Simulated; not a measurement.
# GaCo: what the functional changes

Aim: hold the geometry of GaCo and change the functional (PBEsol, r²SCAN, PBE), with LAPW and PAW, to see how pressure and electronic structure move. Some runs scale the volume too.

Method: DFT, scalar-relativistic, functionals as named in each step.

### 1 The starting structure

The structure is cubic, space group Pm-3m (No. 221). The conventional cell has a = 2.847 Å, b = 2.847 Å, c = 2.847 Å, α = 90.00°, β = 90.00°, γ = 90.00°. Around Ga (site symmetry m-3m) lie 8 Co at 2.47 Å. Co (site symmetry m-3m) has 8 Ga at 2.47 Å as nearest neighbours.

Structure file:

```cif
data_structure
_symmetry_space_group_name_H-M 'Pm-3m'
_symmetry_Int_Tables_number 221
_cell_length_a 2.8472
_cell_length_b 2.8472
_cell_length_c 2.8472
_cell_angle_alpha 90.000
_cell_angle_beta 90.000
_cell_angle_gamma 90.000
_cell_volume 23.08
loop_
_atom_site_label
_atom_site_type_symbol
_atom_site_symmetry_multiplicity
_atom_site_Wyckoff_symbol
_atom_site_fract_x
_atom_site_fract_y
_atom_site_fract_z
_atom_site_occupancy
Ga1 Ga 1 b 0.50000 0.50000 0.50000 1
Co1 Co 1 a 0.00000 0.00000 0.00000 1
```

The file gives the conventional cell by its symmetry; the runs use the cell typed in the input.

Atoms are numbered in the order of the input: Ga1, Co2.

### 2 PBEsol, LAPW

Contents of input.yaml:

```yaml
crystal:
  lattice:
    - [2.84722922, 0.0, 0.0]
    - [0.0, 2.84722922, 0.0]
    - [0.0, 0.0, 2.84722922]
  atoms:
    - { symbol: Ga, position: [0.5, 0.5, 0.5] }
    - { symbol: Co, position: [0.0, 0.0, 0.0], spin: 2.0 }
magnetization:
  spin_polarized: true
kpoints:
  mp_grid: { grid: [12, 12, 12] }
  band_path:
    path:
      - [0.0, 0.0, 0.0]
      - [0.0, 0.5, 0.0]
      - [0.5, 0.5, 0.0]
      - [0.0, 0.0, 0.0]
      - [0.5, 0.5, 0.5]
      - [0.0, 0.5, 0.0]
      - [0.5, 0.5, 0.5]
      - [0.5, 0.5, 0.0]
    npoints: 5
scf:
  occupations: { method: fermi_dirac, width: 0.08 }
hamiltonian:
  xc: pbesol
  pseudopotentials: { kind: all_electron, lapw: { basis_error: 0.001 } }
output:
  forces: true
  stress: true
  eigenvalues: true
```

Output (excerpt; [...] marks lines left out):

```text
LAPW: plane waves up to 9.105 Å⁻¹, error target 1.0e-3 eV per atom; small_component_spin mean_spin; Co in spheres of 1.232 Å, 17 of its electrons in bands, Dirac shells []; Ga in spheres of 1.234 Å, 21 of its electrons in bands, Dirac shells []
[...]
Pseudopotentials: kind: all_electron
Pseudopotential: Ga, LAPW, valence charge 21, Koelling and Harmon's equation, gaussian nucleus
Pseudopotential: Co, LAPW, valence charge 17, Koelling and Harmon's equation, gaussian nucleus
Functional definition: PBEsol
[...]
Crystal: 2 atoms, lattice volume = 23.082 Å³
Basis set: ecut = 315.8770617987854 eV, 305 PW (Γ), exchange–correlation at level 2
Bands: 24, of which v1, the nominal top of the filled ones, is band 19 counted from 1 (18 counted from 0)
Symmetry: 48 space group operations
Space group: Pm-3m (ITA 221), of the structure as read, at distance tolerance 2.8e-5 Å
Magnetic group: BNS 221.92 (UNI 1594), of the structure as read, at distance tolerance 2.8e-5 Å
k-points: 84 of 1728
[...]
Starting moments: Σ|m| = 2 μB on 1 of 2 sites
[...]
SCF iter   1: F=—  HF=-90745.666477 eV  |F-HF|=—  |Δ(HF+E_count)|=         —  Δρ=6.71e-2 (↑4.14e-2 ↓6.71e-2)  dr2=6.56e-1  dr2_m=5.60e-1  M=0.437 μB ∫|m|=0.582 μB  β_m=0.30  ethr=1.73e-3  ⟨swp⟩=2.0  Hψ=25797  notcnv=0
[...]
the basis was enlarged: its passes take 323.8 KiB over the memory plan, 2 of 2 planned eigensolver slots
[...]
SCF iter  13: F=-90745.151653 eV  HF=-90745.151653 eV  |F-HF|=1.16e-10  |Δ(HF+E_count)|=  1.02e-10  Δρ=1.07e-7 (↑9.48e-8 ↓1.07e-7)  dr2=1.26e-11  dr2_m=1.06e-13  M=0.000 μB ∫|m|=0.000 μB  ethr=1.87e-12 (applied; sched 1.00e-12)  ⟨swp⟩=2.0  Hψ=11334  notcnv=0
[...]
WARN: the starting moments were not kept: the SCF closed with an absolute magnetisation of 6.6e-7 μB, where they sum to 2 μB in size (1 site). That is at most 0.1 of that sum. Measured as dr2_m measures the in/out step, that magnetisation stands 1.4e-14 eV from none, at or under the [...]
NSCF: frozen V_eff on 36 k-points
SCF converged after 13 iterations
Magnetization: 0.0000 μB (19.0000 up, 19.0000 down)
Absolute magnetization: 0.0000 μB (∫|ρ↑−ρ↓|)
Spin contamination: 0.0000 ħ² per cell (⟨S²⟩ above its minimum at these occupations)
Per-site moments (μB) at R_I (Å): [(1.1298221558320165e-7, 1.2342002497760107), (-1.4289139471657109e-7, 1.2315725483984632)]
Free energy (F): -90745.151653 eV
[...]
E sigma→0 (E₀):  -90745.139504 eV
Entropy (-TS):   -0.024297 eV (-12.148 meV/atom)
Fermi energy:    19.265659 eV
[...]
--- Forces (eV/Å), atoms counted from 1 ---
  atom   1  Ga    -0.00000000     0.00000000     0.00000000
  atom   2  Co    -0.00000000    -0.00000000    -0.00000000
[...]
--- Stress (GPa, compression-positive) ---
       -1.369818       0.000000       0.000000
        0.000000      -1.369818      -0.000000
        0.000000      -0.000000      -1.369818
  P = ⅓ Tr σ = -1.3698 GPa (-13.698 kbar)
--- Band table (eV; the first three rows and the last of 168) ---
  k-point 0 ↑: bands = ["-124.0949", "-75.1306", "-74.9967", "-74.9967", "-74.9967", "-38.5768", "-38.5768", "-38.5768", "4.1119", "4.1119", "4.4949", "4.4949", "4.4949", "6.8943", "16.5943", "16.5943", "18.5377", "18.5377", "18.5377", "24.5473", "24.5473", "24.5473", "30.4929", "30.4929"]
[...]
```

It took 31 s on 1 thread, shared host.

Read from it: pressure -1.37 GPa; no gap; the start moments died away.

### 3 PBEsol, PAW

Edit input.yaml of step 2 so:

```diff
@@ -27,3 +27,3 @@
   xc: pbesol
-  pseudopotentials: { kind: all_electron, lapw: { basis_error: 0.001 } }
+  pseudopotentials: { kind: paw }
 output:
@@ -32 +32,2 @@
   eigenvalues: true
+  efg: { contact_densities: true }
```

Output (excerpt; [...] marks lines left out):

```text
[...]
Pseudopotentials: kind: paw
Pseudopotential: Ga, paw, valence charge 13, recommended cutoff 420 eV (normal)
Pseudopotential: Co, paw, valence charge 17, recommended cutoff 420 eV (normal)
[... 1 set-up line as earlier in the session ...]
[...]
Crystal: 2 atoms, lattice volume = 23.082 Å³
Basis set: ecut = 420 eV, 461 PW (Γ), exchange–correlation on 40×40×40 points (8 copies of the dense FFT grid, shifted against one another)
Bands: 20, of which v1, the nominal top of the filled ones, is band 15 counted from 1 (14 counted from 0)
[... 2 set-up lines as earlier in the session ...]
Magnetic group: BNS 221.92 (UNI 1594), of the structure as read, at distance tolerance 2.8e-5 Å
k-points: 84 of 1728
[...]
Starting moments: Σ|m| = 2 μB on 1 of 2 sites
[...]
WARN: the starting moments were not kept: the SCF closed with an absolute magnetisation of 1.8e-5 μB, where they sum to 2 μB in size (1 site). That is at most 0.1 of that sum. Measured as dr2_m measures the in/out step, that magnetisation stands 7.3e-10 eV from none, at or under the [...]
  atom   1  Ga     0.00000000    -0.00000000    -0.00000000
  atom   2  Co    -0.00000000     0.00000000    -0.00000000
[...]
--- Stress (GPa, compression-positive) ---
       -1.441481       0.000000       0.000000
        0.000000      -1.441481       0.000000
        0.000000       0.000000      -1.441481
  P = ⅓ Tr σ = -1.4415 GPa (-14.415 kbar)
--- PAW observables at the nuclei: V_zz in 10²¹ V/m², potentials from the cell's mean, atoms counted from 1 ---
  atom   1  Ga V_zz =    +0.000000   η = 0.0000   by run symmetry: forbidden
            electrostatic potential = -4140.619048 V   contact ρ = 187041.032170 e/Å³   contact ρ_s (e/Å³): all electrons -0.000017, valence -0.000018
  atom   2  Co V_zz =    +0.000000   η = 0.0000   by run symmetry: forbidden
            electrostatic potential = -3392.929002 V   contact ρ = 114432.895507 e/Å³   contact ρ_s (e/Å³): all electrons -0.000013, valence +0.000030
--- Band table (eV; the first three rows and the last of 168) ---
  k-point 0 ↑: bands = ["-77.0080", "-40.4527", "-40.4527", "-40.4527", "2.2284", "2.2284", "2.6106", "2.6106", "2.6106", "5.0136", "14.7167", "14.7167", "16.6622", "16.6622", "16.6622", "22.6679", "22.6679", "22.6679", "28.6146", "28.6146"]
[...]
```

Run time: 6.5 s. Hardware: 1 thread, shared host.

In short: pressure -1.44 GPa; no gap; the start moments died away.

### 4 PBEsol, LAPW, volume × 1.04

Contents of input.yaml:

```yaml
crystal:
  lattice:
    - [2.8846970591, 0.0, 0.0]
    - [0.0, 2.8846970591, 0.0]
    - [0.0, 0.0, 2.8846970591]
  atoms:
    - { symbol: Ga, position: [0.5, 0.5, 0.5] }
    - { symbol: Co, position: [0.0, 0.0, 0.0], spin: 2.0 }
magnetization:
  spin_polarized: true
kpoints:
  mp_grid: { grid: [12, 12, 12] }
scf:
  occupations: { method: fermi_dirac, width: 0.08 }
hamiltonian:
  xc: pbesol
  pseudopotentials: { kind: all_electron, lapw: { basis_error: 0.001 } }
output:
  forces: true
  stress: true
  eigenvalues: true
```

Output (excerpt; [...] marks lines left out):

```text
LAPW: plane waves up to 8.964 Å⁻¹, error target 1.0e-3 eV per atom; small_component_spin mean_spin; Co in spheres of 1.248 Å, 17 of its electrons in bands, Dirac shells []; Ga in spheres of 1.250 Å, 21 of its electrons in bands, Dirac shells []
[...]
[... 4 set-up lines as earlier in the session ...]
[...]
Crystal: 2 atoms, lattice volume = 24.005 Å³
Basis set: ecut = 306.1603719193928 eV, 257 PW (Γ), exchange–correlation at level 2
Bands: 24, of which v1, the nominal top of the filled ones, is band 19 counted from 1 (18 counted from 0)
[... 1 set-up line as earlier in the session ...]
Space group: Pm-3m (ITA 221), of the structure as read, at distance tolerance 2.9e-5 Å
Magnetic group: BNS 221.92 (UNI 1594), of the structure as read, at distance tolerance 2.9e-5 Å
k-points: 84 of 1728
[...]
WARN: the starting moments were not kept: the SCF closed with an absolute magnetisation of 6.7e-6 μB, where they sum to 2 μB in size (1 site). That is at most 0.1 of that sum. Measured as dr2_m measures the in/out step, that magnetisation stands 9.2e-12 eV from none, at or under the [...]
SCF converged after 15 iterations
Magnetization: 0.0000 μB (19.0000 up, 19.0000 down)
Absolute magnetization: 0.0000 μB (∫|ρ↑−ρ↓|)
Spin contamination: 0.0000 ħ² per cell (⟨S²⟩ above its minimum at these occupations)
Per-site moments (μB) at R_I (Å): [(-3.2985561126963603e-7, 1.250065598361528), (5.8295855751566705e-6, 1.2481552998149397)]
Free energy (F): -90745.123032 eV
[...]
E sigma→0 (E₀):  -90745.110149 eV
Entropy (-TS):   -0.025766 eV (-12.883 meV/atom)
Fermi energy:    18.372118 eV
[...]
--- Forces (eV/Å), atoms counted from 1 ---
  atom   1  Ga     0.00000000     0.00000000    -0.00000000
  atom   2  Co     0.00000000    -0.00000000     0.00000000
[...]
--- Stress (GPa, compression-positive) ---
       -8.288965       0.000000       0.000000
        0.000000      -8.288965      -0.000000
        0.000000      -0.000000      -8.288965
  P = ⅓ Tr σ = -8.2890 GPa (-82.890 kbar)
--- Band table (eV; the first three rows and the last of 168) ---
[... band rows left out ...]
[...]
```

Wall time 33 s (1 thread, shared host).

This run gives: pressure -8.29 GPa; no gap; the start moments died away.

### 5 PBEsol, PAW, volume × 1.04

Edit input.yaml of step 4 so:

```diff
@@ -16,3 +16,3 @@
   xc: pbesol
-  pseudopotentials: { kind: all_electron, lapw: { basis_error: 0.001 } }
+  pseudopotentials: { kind: paw }
 output:
@@ -21 +21,2 @@
   eigenvalues: true
+  efg: { contact_densities: true }
```

Output (excerpt; [...] marks lines left out):

```text
[...]
[... 4 set-up lines as earlier in the session ...]
[...]
Crystal: 2 atoms, lattice volume = 24.005 Å³
Basis set: ecut = 420 eV, 461 PW (Γ), exchange–correlation on 40×40×40 points (8 copies of the dense FFT grid, shifted against one another)
Bands: 20, of which v1, the nominal top of the filled ones, is band 15 counted from 1 (14 counted from 0)
[... 2 set-up lines as earlier in the session ...]
Magnetic group: BNS 221.92 (UNI 1594), of the structure as read, at distance tolerance 2.9e-5 Å
k-points: 84 of 1728
[...]
Starting moments: Σ|m| = 2 μB on 1 of 2 sites
[...]
WARN: the starting moments were not kept: the SCF closed with an absolute magnetisation of 7.2e-7 μB, where they sum to 2 μB in size (1 site). That is at most 0.1 of that sum. Measured as dr2_m measures the in/out step, that magnetisation stands 9.7e-13 eV from none, at or under the [...]
  atom   1  Ga     0.00000000     0.00000000     0.00000000
  atom   2  Co    -0.00000000     0.00000000    -0.00000000
[...]
--- Stress (GPa, compression-positive) ---
       -8.353757       0.000000       0.000000
        0.000000      -8.353757       0.000000
       -0.000000       0.000000      -8.353757
  P = ⅓ Tr σ = -8.3538 GPa (-83.538 kbar)
--- PAW observables at the nuclei: V_zz in 10²¹ V/m², potentials from the cell's mean, atoms counted from 1 ---
  atom   1  Ga V_zz =    +0.000000   η = 0.0000   by run symmetry: forbidden
            electrostatic potential = -4139.730385 V   contact ρ = 187041.008049 e/Å³   contact ρ_s (e/Å³): all electrons -0.000002, valence -0.000002
  atom   2  Co V_zz =    +0.000000   η = 0.0000   by run symmetry: forbidden
            electrostatic potential = -3392.054408 V   contact ρ = 114432.022032 e/Å³   contact ρ_s (e/Å³): all electrons +0.000000, valence +0.000002
--- Band table (eV; the first three rows and the last of 168) ---
  k-point 0 ↑: bands = ["-77.7701", "-41.2141", "-41.2141", "-41.2141", "1.4929", "1.4929", "1.8355", "1.8355", "1.8355", "4.5287", "14.0476", "14.0476", "15.8851", "15.8851", "15.8851", "21.7137", "21.7137", "21.7137", "27.5448", "27.5448"]
[...]
```

It took 6.9 s on 1 thread, shared host.

Result: pressure -8.35 GPa; no gap; the start moments died away.

(Part 1 of 2 ends here.)
